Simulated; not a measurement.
# Re7B3 (P6_3mc): from the first guess to the electronic structure

Task: find the zero-pressure cell of Re7B3 (P6_3mc) and describe its electrons.

Computed with an electronic-structure code (DFT r²SCAN, scalar-relativistic, plane waves, PAW (the target; the first runs use scalar-relativistic PBE), unless a step's input says otherwise).

## 1. Starting point

It takes space group P6_3mc (No. 186, hexagonal). Conventional cell: a = 7.521 Å, b = 7.521 Å, c = 4.894 Å, α = 90.00°, β = 90.00°, γ = 120.00°. Around Re (site symmetry 3m) lie 3 B at 2.22 Å. Around Re (site symmetry m) lie 3 B at 2.19 to 2.21 Å. Around Re (site symmetry m) lie 2 B at 2.25 Å. Around B (site symmetry m) lie 6 Re at 2.19 to 2.25 Å.

As a file:

```
Re B
1.0
     7.52111    0.00000    0.00000
    -3.76055    6.51347    0.00000
     0.00000    0.00000    4.89445
Re B
14 6
Direct
  0.33333 0.66667 0.08401
  0.66667 0.33333 0.58401
  0.75438 0.87719 0.25225
  0.12281 0.87719 0.25225
  0.12281 0.24562 0.25225
  0.24562 0.12281 0.75225
  0.87719 0.12281 0.75225
  0.87719 0.75438 0.75225
  0.90824 0.45412 0.04986
  0.54588 0.45412 0.04986
  0.54588 0.09176 0.04986
  0.09176 0.54588 0.54986
  0.45412 0.54588 0.54986
  0.45412 0.90824 0.54986
  0.37877 0.18938 0.34054
  0.81062 0.18938 0.34054
  0.81062 0.62123 0.34054
  0.62123 0.81062 0.84054
  0.18938 0.81062 0.84054
  0.18938 0.37877 0.84054
```

## 2. Relaxing cell and atoms (PBE, 4×4×4 mesh)

The input, input.yaml:

```yaml
crystal:
  lattice:
    - [7.5211061013, 0.0, 0.0]
    - [-3.7605530507, 6.5134689483, 0.0]
    - [0.0, 0.0, 4.89445154]
  atoms:
    - { symbol: Re, position: [0.33333333, 0.66666667, 0.08400883] }
    - { symbol: Re, position: [0.66666667, 0.33333333, 0.58400883] }
    - { symbol: Re, position: [0.75437598, 0.87718799, 0.25225498] }
    - { symbol: Re, position: [0.12281201, 0.87718799, 0.25225498] }
    - { symbol: Re, position: [0.12281201, 0.24562402, 0.25225498] }
    - { symbol: Re, position: [0.24562402, 0.12281201, 0.75225498] }
    - { symbol: Re, position: [0.87718799, 0.12281201, 0.75225498] }
    - { symbol: Re, position: [0.87718799, 0.75437598, 0.75225498] }
    - { symbol: Re, position: [0.90823651, 0.45411826, 0.04986287] }
    - { symbol: Re, position: [0.54588174, 0.45411826, 0.04986287] }
    - { symbol: Re, position: [0.54588174, 0.09176349, 0.04986287] }
    - { symbol: Re, position: [0.09176349, 0.54588174, 0.54986287] }
    - { symbol: Re, position: [0.45411826, 0.54588174, 0.54986287] }
    - { symbol: Re, position: [0.45411826, 0.90823651, 0.54986287] }
    - { symbol: B, position: [0.37876658, 0.18938329, 0.34053987] }
    - { symbol: B, position: [0.81061671, 0.18938329, 0.34053987] }
    - { symbol: B, position: [0.81061671, 0.62123342, 0.34053987] }
    - { symbol: B, position: [0.62123342, 0.81061671, 0.84053987] }
    - { symbol: B, position: [0.18938329, 0.81061671, 0.84053987] }
    - { symbol: B, position: [0.18938329, 0.37876658, 0.84053987] }
basis:
  ecutwfc: 420
  ecutrho_ratio: 4
kpoints:
  mp_grid: { grid: [4, 4, 4] }
hamiltonian:
  xc: pbe
scf:
  occupations: { method: gaussian, width: 0.05 }
output:
  forces: true
  stress: true
  eigenvalues: true
relax:
  f_tol: 0.03
  max_steps: 60
  cell: { stress_tol: 0.3 }
```

The run is started by

```console
> dft run input.yaml --threads 4 --pin off --max-ram 10240MiB --backend cpu --events-out ev --progress --plain --runs-dir out
```

The log of the run:

```text
Warning: RAYON_NUM_THREADS=4 ignored (pool sized by the plan → 4); use --threads N
Engine: dft, aarch64-unknown-linux-gnu
Pseudopotentials: kind: paw
Pseudopotential: Re, paw, valence charge 15, recommended cutoff 420 eV (normal), Re.paw
Pseudopotential: B, paw, valence charge 3, recommended cutoff 420 eV (normal), B.paw
Functional definition: PBE
  parameter kappa = 0.804
  parameter beta = 0.06672455060314922
  exchange = pbe_x(kappa = kappa, mu = beta*pi^2/3)
  correlation = pbe_c(beta = beta)
Crystal: 20 atoms, lattice volume = 239.772 Å³
Basis set: ecut = 420 eV, 4661 PW (Γ), exchange–correlation on 108×108×72 points (8 copies of the dense FFT grid, shifted against one another)
Bands: 137, of which v1, the nominal top of the filled ones, is band 114 counted from 1 (113 counted from 0)
Symmetry: 12 space group operations
Space group: P63mc (ITA 186), of the structure as read, at distance tolerance 6.2e-5 Å
k-points: 12 of 64 (time reversal used)
Non-local potential: Re, projectors of the file, l = 0: 3, l = 1: 2, l = 2: 2, l = 3: 1
Non-local potential: B, projectors of the file, l = 0: 2, l = 1: 2, l = 2: 1
PAW form: soft (Blöchl's): semilocal exchange-correlation on the pseudo side does not see the compensation charge
PAW one-centre angular grid: Re, 590 points (default); XC on 64 Gauss nodes
PAW one-centre angular grid: B, 110 points (default); XC on 64 Gauss nodes
Initial density: superposition of atomic densities (neutral atoms: chi_scale 0, normalization atom), corrected by the library's trained network
Initial wavefunctions: pseudopotential atomic-orbital guess
Functional: x = pbe(κ = 0.804, μ = 0.2195149727645171), c = pbe(β = 0.06672455060314922)
SCF iter   1: F=—  HF=-153092.952719 eV  |F-HF|=—  |Δ(HF+E_count)|=         —  Δρ=8.38e-3  dr2=1.09e-1  ethr=1.77e-3  ⟨swp⟩=5.0  Hψ=5479  notcnv=0  defer=19
preconditioner: auto → Kerker (q_TF=auto, 2.705 Å⁻¹)  [metal: Δε(μ)=0.047 eV  Ē_g=6.253 eV  σ=0.050 eV  W_gap=0.48  n_scr=70 (ndim 8)  ℏωp=25.8 eV  f_vac=0.000  D(μ)=10.40/eV (n_scr^D=82)]
SCF iter   2: F=—  HF=-153092.950772 eV  |F-HF|=—  |Δ(HF+E_count)|=   1.95e-3  Δρ=4.76e-3  dr2=3.44e-2  ethr=4.77e-5  ⟨swp⟩=1.0  Hψ=1896  notcnv=0  defer=71
SCF iter   3: F=—  HF=-153092.950283 eV  |F-HF|=—  |Δ(HF+E_count)|=   4.88e-4  Δρ=4.43e-4  dr2=3.33e-4  ethr=1.51e-5  ⟨swp⟩=2.0  Hψ=2164  notcnv=0  defer=71
SCF iter   4: F=—  HF=-153092.950247 eV  |F-HF|=—  |Δ(HF+E_count)|=   3.67e-5  Δρ=6.60e-5  dr2=8.50e-6  ethr=1.46e-7  ⟨swp⟩=2.0  Hψ=2140  notcnv=0  defer=71
SCF iter   5: F=—  HF=-153092.950155 eV  |F-HF|=—  |Δ(HF+E_count)|=   9.20e-5  Δρ=1.28e-5  dr2=4.36e-7  ethr=3.73e-9  ⟨swp⟩=2.0  Hψ=2121  notcnv=0  defer=71
SCF iter   6: F=-153092.950155 eV  HF=-153092.950155 eV  |F-HF|=4.66e-9  |Δ(HF+E_count)|=   7.50e-8  Δρ=2.41e-6  dr2=1.25e-8  ethr=4.39e-11  ⟨swp⟩=9.0  Hψ=6509  notcnv=0
SCF 1 converged in 6 iterations: F = -153092.950155 eV  dr2 = 1.25e-8
relax step   1: F+E_penalty+E_count = -153092.95015467 eV  Δ(F+E_penalty+E_count) = +0.000e0 eV  max|allowed force component| = 2.442e-1 eV/Å  Δτ_max = 0.0000 Å  P = +3.461 GPa  Ω = 239.772 Å³  (6 SCF iters, dr2 threshold 1.00e-7 eV, accepted)
[... 14 lines left out ...]
relax step   2: F+E_penalty+E_count = -153092.93848417 eV  Δ(F+E_penalty+E_count) = +1.167e-2 eV  max|allowed force component| = 1.908e-1 eV/Å  Δτ_max = 0.0155 Å  P = -3.904 GPa  Ω = 244.711 Å³  energy of the carried Pulay correction = -6.021e-3 eV  (6 SCF iters, dr2 threshold 2.00e-6 eV, rejected (line search))
[... 11 lines left out ...]
relax step   3: F+E_penalty+E_count = -153092.98102942 eV  Δ(F+E_penalty+E_count) = -3.087e-2 eV  max|allowed force component| = 1.087e-1 eV/Å  Δτ_max = 0.0164 Å  P = -0.123 GPa  Ω = 242.080 Å³  energy of the carried Pulay correction = -2.828e-3 eV  (6 SCF iters, accepted)
[... 11 lines left out ...]
relax step   4: F+E_penalty+E_count = -153092.98310104 eV  Δ(F+E_penalty+E_count) = -2.072e-3 eV  max|allowed force component| = 1.446e-2 eV/Å  Δτ_max = 0.0113 Å  P = -0.004 GPa  Ω = 241.984 Å³  energy of the carried Pulay correction = -2.711e-3 eV  (6 SCF iters, dr2 threshold 7.39e-7 eV, accepted)
[... 15 lines left out ...]
relax step   5: F+E_penalty+E_count = -153092.98591331 eV  Δ(F+E_penalty+E_count) = -2.812e-3 eV  max|allowed force component| = 1.447e-2 eV/Å  Δτ_max = 0.0000 Å  P = -0.001 GPa  Ω = 241.984 Å³  stress off target by 8.02e-2 GPa  SCF on the basis re-selected at this cell (its energy is not comparable with the rows above)  (7 SCF iters)
basis re-selected at this cell: Δ(F+E_penalty+E_count) = -2.812e-3 eV, ΔP = +0.002 GPa vs the last step (what re-selecting the basis moved, of the pressure what is left beyond the Pulay correction that the steps carried, after the strain that the cell walked since its last selection, with what the two solves' SCF thresholds leave and, on support functions, any second-order correction that the steps lacked; it is no measure of the basis error at this ecutwfc). This SCF's stress stands 8.02e-2 GPa from its target on what of the cell is left free (relax.cell.stress_tol is 3.00e-1 GPa) and its largest allowed force component is 1.45e-2 eV/Å (relax.f_tol is 3.00e-2 eV/Å): within both
SCF converged after 7 iterations
Free energy (F): -153092.985913 eV
Harris-Foulkes:  -153092.985913 eV  (|F-HF|=2.91e-11)
Internal energy: -153092.973570 eV  (E = F + TS)
E sigma→0 (E₀):  -153092.979742 eV
Entropy (-TS):   -0.012343 eV (-0.617 meV/atom)
Fermi energy:    22.910248 eV
--- Per-component energies (eV) ---
  E_band       = -1092.878248
  E_kinetic    = 7873.108770
  E_local      = -11567.868546  (includes V_loc(G=0)·N_el)
  E_nonlocal   = 745.381907
  E_hartree    = 4184.912874
  E_xc         = -5853.595178
  E_vxc        = -4493.234433  (∫ρ·V_xc dr)
  E_paw        = -121695.955947  (= ΣΔE_a)
  E_vpaw       = -2020.090617  (= ΣTr[D̂ρ^β])
  E_aug_tail   = -0.001071  (compensation charges beyond the density's cutoff)
  E_ewald      = -26778.956379
  E_smearing   = -0.012343  (= −TS)
  E_closure    = 0.000000  (closes the sum)
  Σ components = -153092.985913   (vs F -153092.985913, Δ=0.00e0)
--- Forces (eV/Å), atoms counted from 1 ---
  atom   1  Re    -0.00000000     0.00000000    -0.00463874
  atom   2  Re     0.00000000     0.00000000    -0.00463874
  atom   3  Re     0.00156083     0.00090114     0.00058578
  atom   4  Re    -0.00156083     0.00090114     0.00058578
  atom   5  Re     0.00000000    -0.00180229     0.00058578
  atom   6  Re    -0.00156083    -0.00090114     0.00058578
  atom   7  Re     0.00156083    -0.00090114     0.00058578
  atom   8  Re    -0.00000000     0.00180229     0.00058578
  atom   9  Re    -0.00173399    -0.00100112     0.01050333
  atom  10  Re     0.00173399    -0.00100112     0.01050333
  atom  11  Re    -0.00000000     0.00200223     0.01050333
  atom  12  Re     0.00173399     0.00100112     0.01050333
  atom  13  Re    -0.00173399     0.00100112     0.01050333
  atom  14  Re     0.00000000    -0.00200223     0.01050333
  atom  15  B     -0.01252887    -0.00723354    -0.00954287
  atom  16  B      0.01252887    -0.00723354    -0.00954287
  atom  17  B     -0.00000000     0.01446709    -0.00954287
  atom  18  B      0.01252887     0.00723354    -0.00954287
  atom  19  B     -0.01252887     0.00723354    -0.00954287
  atom  20  B      0.00000000    -0.01446709    -0.00954287
  max |Σ_I F_I| component: 1.07e-8 eV/Å
--- Stress (GPa, compression-positive) ---
       -0.042122       0.000000      -0.000000
        0.000000      -0.042122       0.000000
       -0.000000       0.000000       0.080184
  P = ⅓ Tr σ = -0.0014 GPa (-0.014 kbar)
--- Band table (eV; the first three rows and the last of 12) ---
  k-point 0: bands = ["-57.5496", "-57.5088", "-57.5088", "-57.4972", "-57.4655", "-57.4655", "-57.3730", "-57.3711", "-57.3586", "-57.3394", "-57.3394", "-57.3375", "-57.3222", "-57.3222", "-19.8890", "-19.7541", "-19.7541", "-19.7534", "-19.7132", "-19.7132", "-19.6981", "-19.6527", "-19.6527", "-19.5738", "-19.5688", "-19.5588", "-19.5182", "-19.5182", "-19.4835", "-19.4835", "-19.3947", "-19.3586", "-19.3586", "-19.3416", "-19.3416", "-19.3352", "-19.3119", "-19.2957", "-19.2957", "-19.1772", "-19.1747", "-19.1747", "-19.1550", "-19.1550", "-19.1333", "-19.1069", "-19.0897", "-19.0893", "-19.0893", "-19.0496", "-19.0496", "-18.9901", "-18.9901", "-18.9738", "-18.9215", "-18.9215", "10.5603", "13.3650", "13.5743", "13.5743", "13.6325", "13.6325", "14.7101", "15.1859", "15.2890", "15.2890", "16.3854", "16.7646", "16.8271", "16.8271", "17.3663", "17.3663", "17.4486", "17.4486", "17.4668", "17.7629", "17.7629", "17.8983", "18.0443", "18.0443", "18.0833", "18.5190", "18.8016", "18.8323", "18.8323", "19.0046", "19.0471", "19.0471", "19.0607", "19.0607", "19.0909", "19.4498", "19.5726", "19.7189", "19.7189", "20.0484", "20.0484", "20.0810", "20.0810", "20.5240", "20.5927", "20.6106", "20.6106", "20.6794", "20.6794", "21.4167", "21.7984", "21.7984", "21.9856", "21.9856", "22.2377", "22.5030", "22.5030", "22.5629", "22.7432", "22.7432", "23.1150", "23.1783", "23.2236", "23.4532", "23.4532", "24.4433", "24.4433", "24.5220", "24.6961", "24.6961", "25.0917", "25.0917", "25.4384", "25.4384", "25.4524", "25.5848", "25.5848", "25.8420", "26.0611", "26.0611", "26.0900"]
[... 3 lines left out ...]
--- Relaxed structure (4 steps of the walk, 3 accepted, 1 SCFs on fresh bases) ---
  F+E_penalty+E_count = -153092.98591331 eV   max|allowed force component| = 1.447e-2 eV/Å   (the final SCF, on the basis selected at the relaxed cell)
  cell:  # Å, volume = 241.9837 Å³
    - [7.532798674165462, 2.8912349071594507e-11, -1.5551995561009594e-34]
    - [-3.76639933710777, 6.523595013406572, -5.691930820667939e-35]
    - [-1.0120650818915282e-34, -1.0120279133311707e-34, 4.9242800992093665]
  atoms:
    - { symbol: Re, position: [0.3333333333333333, 0.6666666666666666, 0.08968014965804741] }
    - { symbol: Re, position: [0.6666666666666665, 0.33333333333333326, 0.5896801496580474] }
    - { symbol: Re, position: [0.7546830872245449, 0.8773415436122726, 0.25119567625768763] }
    - { symbol: Re, position: [0.12265845638772771, 0.8773415436122726, 0.25119567625768763] }
    - { symbol: Re, position: [0.12265845638772757, 0.24531691277545511, 0.25119567625768763] }
    - { symbol: Re, position: [0.2453169127754551, 0.12265845638772756, 0.7511956762576875] }
    - { symbol: Re, position: [0.8773415436122722, 0.12265845638772756, 0.7511956762576875] }
    - { symbol: Re, position: [0.8773415436122725, 0.7546830872245448, 0.7511956762576875] }
    - { symbol: Re, position: [0.9090382861004804, 0.4545191430502402, 0.0488912501036316] }
    - { symbol: Re, position: [0.5454808569497596, 0.4545191430502402, 0.0488912501036316] }
    - { symbol: Re, position: [0.5454808569497596, 0.09096171389951935, 0.0488912501036316] }
    - { symbol: Re, position: [0.0909617138995194, 0.5454808569497597, 0.5488912501036315] }
    - { symbol: Re, position: [0.45451914305024027, 0.5454808569497596, 0.5488912501036315] }
    - { symbol: Re, position: [0.45451914305024027, 0.9090382861004807, 0.5488912501036315] }
    - { symbol: B, position: [0.38042864921066677, 0.19021432460533333, 0.3406803537526648] }
    - { symbol: B, position: [0.8097856753946666, 0.19021432460533336, 0.3406803537526648] }
    - { symbol: B, position: [0.8097856753946666, 0.6195713507893333, 0.3406803537526648] }
    - { symbol: B, position: [0.6195713507893332, 0.8097856753946665, 0.8406803537526647] }
    - { symbol: B, position: [0.19021432460533333, 0.8097856753946665, 0.8406803537526647] }
    - { symbol: B, position: [0.1902143246053334, 0.3804286492106668, 0.8406803537526647] }
```

Run time: 55 s. Hardware: 4 threads of Arm Neoverse V2, shared host; peak memory 1.1 GiB.

Relaxation path:

```csv
step,energy from step 1 (meV/atom),largest force component (eV/Å),pressure (GPa),volume (Å³/atom)
1,0.0,0.244,3.46,11.989
2,0.6,0.191,-3.90,12.236
3,-1.5,0.109,-0.12,12.104
4,-1.6,0.014,0.00,12.099
5,-1.8,0.014,0.00,12.099
```

Step 1 is the start. Step 2 was tried and not accepted. Step 5 repeats the geometry before it on a plane-wave basis chosen anew for the final cell, which shifts the energy by -0.1 meV/atom. The run keeps the 12 symmetry operations that it found, so it can't reach a distortion that breaks them.

In short: volume 12.099 Å³/atom, pressure 0.00 GPa, metallic.

[end of part 1 of 4]
